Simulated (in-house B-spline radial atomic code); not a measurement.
# Ba: highest level by several methods

In exact Kohn-Sham theory the highest occupied level equals minus the energy to remove an electron. How near do common methods come for Ba?

Method: scalar-relativistic (X2C), several functionals, spin-polarised; spherical all-electron atom at the radial basis limit. Code: in-house B-spline radial atomic code version 1.

**Experimental background.**

From NIST Atomic Spectra Database: ionisation energy of Ba 5.21166 eV.

How close the calculation comes is told below.

## Step 1: The system

| Item | Value |
| --- | --- |
| element | barium (Z = 56) |
| charge | 0 |
| electrons | 56 |
| configuration | [Xe] 6s2 |
| nucleus | Fermi, rms radius 4.838 fm |

Outer shells as boxes (Hund's rule):

[Xe] 6s2
```
[Xe] core
6s [↑↓]
```

Where spins are not typed, each open shell is filled with up spins first.

## Step 2: Hartree-Fock

Settings of the run:

```ini
Z = 56
electrons = 56.0
configuration = [Xe] 6s2
hamiltonian = x2c
method = hf
spin_polarised = True
nucleus = fermi
rms_radius = 4.8378
mass_number = 138
atomic_mass = 137.905247059
speed_of_light = 137.035999084
```

From the run's result record (rounded, not every field):

```text
status: converged
scf [iteration, energy, orbital gradient]:
  - [1, -8126.78540835, 0.528]
  - [2, -8130.34185029, 0.191]
  - [3, -8131.57881554, 0.047]
  - [4, -8131.6646963, 0.0165]
  - [5, -8131.67440864, 0.00629]
  - [6, -8131.67589708, 0.00138]
  - [7, -8131.6760573, 0.00036]
  - [8, -8131.67607291, 6.95e-05]
  - [9, -8131.67607349, 1.73e-05]
  - [10, -8131.67607352, 3.55e-06]
  - [11, -8131.67607353, 4.16e-07]
energy [hartree]: {"total": -8131.67607353, "kinetic": 8684.24686144, "nuclear": -19783.9354345, "coulomb": 3164.93101327, "exact_exchange": -196.918513761}
orbitals [hartree, bohr; up spins, the down spins are equal]:
  - ["name", "occ", "eps", "<r>", "<r^2>", "<1/r>", "r_max"]
  - ["1s up", 1.0, -1382.6135, 0.024933, 0.00085377, 64.11, 0.015666]
  - ["2s up", 1.0, -222.44418, 0.10904, 0.014094, 14.673, 0.092653]
  - ["2p up", 3.0, -199.39562, 0.095888, 0.011242, 13.353, 0.074299]
  - ["3s up", 1.0, -48.630721, 0.29031, 0.09644, 5.2273, 0.26571]
  - ["3p up", 3.0, -41.044875, 0.28845, 0.09655, 4.8371, 0.26009]
  - ["3d up", 5.0, -29.946678, 0.26573, 0.083249, 4.5448, 0.21505]
  - ["4s up", 1.0, -10.254376, 0.67365, 0.51135, 2.1055, 0.62466]
  - ["4p up", 3.0, -7.6992954, 0.71459, 0.5798, 1.9175, 0.65302]
  - ["4d up", 5.0, -3.8543944, 0.80082, 0.74334, 1.6437, 0.69642]
  - ["5s up", 1.0, -1.6032424, 1.6572, 3.0817, 0.79126, 1.4822]
  - ["5p up", 3.0, -0.89933024, 1.9241, 4.1936, 0.67138, 1.6738]
  - ["6s up", 1.0, -0.16307748, 5.0858, 29.33, 0.24346, 4.2916]
sum_r [bohr^k]: {"-1": 360.8613, "1": 44.48528, "2": 103.6215}
specific_mass_shift [hartree m_e]: -2709.775
radius_at_0.001 [bohr]: 5.56
radius_enclosing [bohr]: {"0.5": 0.4224, "0.9": 1.835, "0.99": 5.853}
slater [hartree]:
  F0(5p up,5p up): 0.46842
  F2(5p up,5p up): 0.25348
  F0(5p up,5p down): 0.46842
  F2(5p up,5p down): 0.25348
  F0(5p up,6s up): 0.22305
  G1(5p up,6s up): 0.013608
  F0(5p up,6s down): 0.22305
  F0(5p down,5p down): 0.46842
  F2(5p down,5p down): 0.25348
  F0(5p down,6s up): 0.22305
  F0(5p down,6s down): 0.22305
  G1(5p down,6s down): 0.013608
  F0(6s up,6s up): 0.17758
  F0(6s up,6s down): 0.17758
  F0(6s down,6s down): 0.17758
```

It took 0.24 s on 1 thread, shared host.

radius_at_0.001 is where the density falls to 0.001 electrons per bohr³.

Radial density 4πr²n(r) and radial functions P(r) = rR(r):

| r (bohr) | 4πr²n | 5p down | 6s down |
| --- | --- | --- | --- |
| 0.00283 | 16.49 | 0.0038 | 0.0216 |
| 0.00449 | 29.70 | 0.0083 | 0.0287 |
| 0.00711 | 48.28 | 0.0176 | 0.0356 |
| 0.0113 | 67.20 | 0.0367 | 0.0391 |
| 0.0179 | 74.15 | 0.0714 | 0.0327 |
| 0.0283 | 65.73 | 0.1244 | 0.0088 |
| 0.0448 | 69.50 | 0.1774 | -0.0318 |
| 0.0711 | 94.29 | 0.1636 | -0.0600 |
| 0.113 | 79.57 | -0.0066 | -0.0196 |
| 0.178 | 74.09 | -0.2414 | 0.0721 |
| 0.283 | 69.26 | -0.1541 | 0.0503 |
| 0.448 | 27.97 | 0.3142 | -0.1100 |
| 0.710 | 31.25 | 0.2812 | -0.0521 |
| 1.12 | 10.93 | -0.4772 | 0.1957 |
| 1.78 | 5.931 | -0.8299 | 0.0953 |
| 2.82 | 1.512 | -0.4348 | -0.3174 |
| 4.47 | 0.5456 | -0.0826 | -0.5014 |
| 7.09 | 0.1808 | -0.0055 | -0.3005 |
| 11.2 | 0.009493 | -0.0002 | -0.0689 |
| 17.8 | 2.782e-05 | 0.0000 | -0.0037 |

Clear maxima of the radial density (full grid of the record): 0.018, 0.071, 0.23, 0.56 bohr.

X-ray form factor of the spherical density:

| sinθ/λ (1/Å) | f (electrons) |
| --- | --- |
| 0 | 56.000 |
| 0.1 | 51.121 |
| 0.2 | 44.584 |
| 0.3 | 38.594 |
| 0.4 | 33.816 |
| 0.6 | 26.652 |
| 0.8 | 21.544 |
| 1 | 18.224 |
| 1.4 | 14.073 |
| 1.8 | 10.664 |
| 2.5 | 6.709 |
| 4 | 4.192 |
| 6 | 2.339 |

## Step 3: BP86, a GGA

The settings differ from step 2 so:

```diff
@@ -4,3 +4,3 @@
 hamiltonian = x2c
-method = hf
+method = b88,p86
 spin_polarised = True
```

Main fields:

```text
status: converged
iterations: 10
energy [hartree]: {"total": -8135.72852388, "kinetic": 8687.024377, "nuclear": -19789.4044518, "coulomb": 3167.61982733, "xc": -200.9682764}
orbitals [hartree, bohr; up spins, the down spins are equal]:
  - ["name", "occ", "eps", "<r>"]
  - ["1s up", 1.0, -1366.5086, 0.024938]
  - ["2s up", 1.0, -216.00068, 0.10918]
  - ["2p up", 3.0, -193.89789, 0.09584]
  - ["3s up", 1.0, -45.610235, 0.29168]
  - ["3p up", 3.0, -38.501581, 0.28958]
  - ["3d up", 5.0, -28.075424, 0.26662]
  - ["4s up", 1.0, -8.9505222, 0.67405]
  - ["4p up", 3.0, -6.6525493, 0.71536]
  - ["4d up", 5.0, -3.2950343, 0.80079]
  - ["5s up", 1.0, -1.2388902, 1.6389]
  - ["5p up", 3.0, -0.69144389, 1.9218]
  - ["6s up", 1.0, -0.12313265, 4.753]
sum_r [bohr^k]: {"-1": 360.9683, "1": 43.79295, "2": 95.93871}
```

Run time: 0.22 s. Hardware: 1 thread, shared host.

## Step 4: LDA (VWN5)

The settings differ from step 3 so:

```diff
@@ -4,3 +4,3 @@
 hamiltonian = x2c
-method = b88,p86
+method = lda,vwn
 spin_polarised = True
```

Main fields:

```text
status: converged
iterations: 10
energy [hartree]: {"total": -8127.80004741, "kinetic": 8675.52205531, "nuclear": -19777.3468065, "coulomb": 3166.97058338, "xc": -192.94587962}
orbitals [hartree, bohr; up spins, the down spins are equal]:
  - ["name", "occ", "eps", "<r>"]
  - ["1s up", 1.0, -1364.7068, 0.024964]
  - ["2s up", 1.0, -215.75912, 0.10928]
  - ["2p up", 3.0, -193.79971, 0.095885]
  - ["3s up", 1.0, -45.537818, 0.29213]
  - ["3p up", 3.0, -38.471917, 0.2899]
  - ["3d up", 5.0, -28.074103, 0.26678]
  - ["4s up", 1.0, -8.9238178, 0.67448]
  - ["4p up", 3.0, -6.6366359, 0.71582]
  - ["4d up", 5.0, -3.291746, 0.80129]
  - ["5s up", 1.0, -1.2403805, 1.6365]
  - ["5p up", 3.0, -0.69153696, 1.9212]
  - ["6s up", 1.0, -0.12285621, 4.7241]
sum_r [bohr^k]: {"-1": 360.7303, "1": 43.74061, "2": 95.43098}
```

It took 0.19 s on 1 thread, shared host.

## Step 5: SCAN, a meta-GGA

The settings differ from step 4 so:

```diff
@@ -4,3 +4,3 @@
 hamiltonian = x2c
-method = lda,vwn
+method = scan,scan
 spin_polarised = True
```

Main fields:

```text
status: converged
iterations: 9
energy [hartree]: {"total": -8135.30417525, "kinetic": 8686.1580237, "nuclear": -19787.3427198, "coulomb": 3166.42792607, "xc": -200.547405246}
orbitals [hartree, bohr; up spins, the down spins are equal]:
  - ["name", "occ", "eps", "<r>"]
  - ["1s up", 1.0, -1368.5184, 0.024944]
  - ["2s up", 1.0, -217.02038, 0.10912]
  - ["2p up", 3.0, -194.66565, 0.095858]
  - ["3s up", 1.0, -46.120457, 0.29105]
  - ["3p up", 3.0, -38.872442, 0.28923]
  - ["3d up", 5.0, -28.277599, 0.26666]
  - ["4s up", 1.0, -9.1597149, 0.67438]
  - ["4p up", 3.0, -6.8027872, 0.71554]
  - ["4d up", 5.0, -3.3549468, 0.80151]
  - ["5s up", 1.0, -1.27917, 1.646]
  - ["5p up", 3.0, -0.71435883, 1.9176]
  - ["6s up", 1.0, -0.12047232, 4.8761]
sum_r [bohr^k]: {"-1": 360.9262, "1": 44.0342, "2": 98.38345}
```

Wall time 0.39 s (1 thread, shared host).

Meta-GGA runs start from a PBE run whose iterations are not counted.

## Step 6: B97-1, a global hybrid

The settings differ from step 5 so:

```diff
@@ -4,3 +4,3 @@
 hamiltonian = x2c
-method = scan,scan
+method = b97_1
 spin_polarised = True
```

Main fields:

```text
status: converged
iterations: 10
energy [hartree]: {"total": -8134.5799444, "kinetic": 8685.17843317, "nuclear": -19787.185355, "coulomb": 3167.23425976, "exact_exchange": -41.3442816618, "xc": -158.463000665}
orbitals [hartree, bohr; up spins, the down spins are equal]:
  - ["name", "occ", "eps", "<r>"]
  - ["1s up", 1.0, -1369.5958, 0.02494]
  - ["2s up", 1.0, -217.34651, 0.10916]
  - ["2p up", 3.0, -195.03625, 0.095869]
  - ["3s up", 1.0, -46.241322, 0.29148]
  - ["3p up", 3.0, -39.034713, 0.28944]
  - ["3d up", 5.0, -28.481306, 0.26644]
  - ["4s up", 1.0, -9.2204826, 0.6739]
  - ["4p up", 3.0, -6.868834, 0.71522]
  - ["4d up", 5.0, -3.4135259, 0.8007]
  - ["5s up", 1.0, -1.319559, 1.6422]
  - ["5p up", 3.0, -0.73827048, 1.9188]
  - ["6s up", 1.0, -0.12996559, 4.8291]
sum_r [bohr^k]: {"-1": 360.9254, "1": 43.92926, "2": 97.55322}
```

Wall time 0.25 s (1 thread, shared host).

## Step 7: The ladder

| method | rung | total energy (hartree) | −ε highest (eV) | −ε less tabulated (eV) |
| --- | --- | --- | --- | --- |
| LDA (VWN5) | LDA | -8127.8000 | 3.343 (6s up) | -1.869 |
| BP86 | GGA | -8135.7285 | 3.351 (6s up) | -1.861 |
| SCAN | meta-GGA | -8135.3042 | 3.278 (6s up) | -1.933 |
| B97-1 | global hybrid | -8134.5799 | 3.537 (6s up) | -1.675 |
| Hartree-Fock | Hartree-Fock | -8131.6761 | 4.438 (6s up) | -0.774 |

Tables give 5.21166 ± 1.2e-06 eV (measured; NIST Atomic Spectra Database) for the ionisation energy. Hartree-Fock misses by -0.774 eV, the least, and SCAN by -1.933 eV (37 %), the most. Mean absolute error by rung: LDA 1.87 eV, GGA 1.86 eV, meta-GGA 1.93 eV, global hybrid 1.68 eV, Hartree-Fock 0.77 eV. Spin-orbit coupling is left out. Every semilocal functional puts the level too high: its potential dies off too fast far from the nucleus, because each electron partly repels itself. A difference of total energies usually does far better than −ε.

What each method cost (CPU seconds, one thread, shared host; runs marked * also made radial tables):

| method | CPU time | miss (eV) |
| --- | --- | --- |
| LDA (VWN5)* | 0.19 s | -1.869 |
| BP86* | 0.22 s | -1.861 |
| Hartree-Fock* | 0.24 s | -0.774 |
| B97-1* | 0.25 s | -1.675 |
| SCAN* | 0.39 s | -1.933 |
